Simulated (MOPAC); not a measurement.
# RM1 run of C8H17Br (1-bromooctane)

We compute a geometry optimisation of C8H17Br (1-bromooctane). 

The calculation is run with MOPAC 23.2.5.

15 further runs of the same task are left out: 15 set aside as unsound or not needed.

## Step 1: The system as given

The species is C8H17Br (26 atoms), meant as a singlet with charge 0. SMILES: `CCCCCCCCBr`. All atoms were displaced at random from a relaxed shape. The run starts from this shape.

Some bond lengths: C1–C2 1.496 Å, C2–C3 1.530 Å, C3–C4 1.532 Å, C4–C5 1.514 Å, C5–C6 1.520 Å, C6–C7 1.534 Å, C7–C8 1.512 Å, C8–Br9 1.940 Å, C1–H10 1.123 Å, C1–H11 1.075 Å, C1–H12 1.095 Å, C2–H13 1.100 Å, C2–H14 1.074 Å, C3–H15 1.087 Å, C3–H16 1.076 Å, C4–H17 1.111 Å. Some angles: C1–C2–C3 112.5°, C2–C3–C4 113.1°, C3–C4–C5 113.2°, C4–C5–C6 115.4°, C5–C6–C7 112.6°, C6–C7–C8 110.2°, C7–C8–Br9 111.7°, C1–C2–H13 110.2°, C1–C2–H14 109.4°, C3–C2–H13 108.7°.

## Step 2: A geometry optimisation at RM1

Input file c8h17br.mop:

```
RM1 DISP GNORM=0.01 SINGLET GRADIENTS MULLIK CHARGE=0 CYCLES=300 AUX(PRECISION=6) THREADS=1
C8H17Br charge 0
CCCCCCCCBr
C     -2.975064    -2.561917    -1.710001
C     -1.598516    -2.063781    -1.401479
C     -1.609701    -0.675154    -0.759845
C     -0.209653    -0.167354    -0.400320
C     -0.217756     1.214920     0.217790
C      1.151485     1.822844     0.471775
C      1.943523     1.064689     1.544647
C      3.249617     1.771982     1.826588
Br     4.282702     0.855076     3.188560
H     -3.484747    -1.867059    -2.430551
H     -3.569067    -2.644210    -0.817720
H     -2.923304    -3.547126    -2.185255
H     -0.994535    -2.022884    -2.319967
H     -1.110694    -2.753157    -0.738523
H     -2.179232    -0.726321     0.164523
H     -2.110506     0.021700    -1.408942
H      0.379144    -0.134213    -1.341737
H      0.285476    -0.879318     0.263862
H     -0.794590     1.871551    -0.427272
H     -0.773691     1.158453     1.176769
H      1.034547     2.850317     0.782748
H      1.729330     1.782911    -0.474258
H      1.372971     1.019291     2.463138
H      2.146050     0.025964     1.244989
H      3.111965     2.783289     2.195277
H      3.897877     1.791466     0.928793
```

On the command line:

```console
$ mopac c8h17br.mop
```

Q: Predict the results. Wanted: total energy at the end; dipole moment; HOMO energy; LUMO energy; HOMO–LUMO gap; heat of formation.

**Answer.** As computed:

Level: RM1.

| quantity | value |
| --- | --- |
| total energy at the end | -58.95210 Eh |
| dipole moment | 2.34 D |
| HOMO energy | -10.38 eV |
| LUMO energy | 0.22 eV |
| HOMO–LUMO gap | 10.60 eV |
| heat of formation | -44.5 kcal/mol |

**Reading.** At the final geometry: Some bond lengths: C1–C2 1.520 Å, C2–C3 1.527 Å, C3–C4 1.528 Å, C4–C5 1.526 Å, C5–C6 1.527 Å, C6–C7 1.528 Å, C7–C8 1.508 Å, C8–Br9 2.022 Å, C1–H10 1.100 Å, C1–H11 1.100 Å, C1–H12 1.100 Å, C2–H13 1.111 Å, C2–H14 1.111 Å, C3–H15 1.111 Å, C3–H16 1.111 Å, C4–H17 1.110 Å. Some angles: C1–C2–C3 110.7°, C2–C3–C4 110.8°, C3–C4–C5 110.6°, C4–C5–C6 112.3°, C5–C6–C7 112.0°, C6–C7–C8 109.5°, C7–C8–Br9 108.1°, C1–C2–H13 110.1°, C1–C2–H14 110.1°, C3–C2–H13 110.5°. The optimisation took 220 steps and changed the energy by -0.297 eV. Mulliken charges run from -0.28 on C1 to +0.14 on H25. The measured heat of formation at 298 K is -45.2 kcal/mol (CRC Handbook of Chemistry and Physics); the method is off by +0.8 kcal/mol.

**Sources of the measured values.**

CRC Handbook of Chemistry and Physics quotes, for the gas at 298.15 K: heat of formation -45.2 kcal/mol.

Run time: the MOPAC run behind this (26 atoms in its input) took 2.3 s (wall time) on one thread of Arm Neoverse N1. The host was shared with other jobs, which can slow a run.
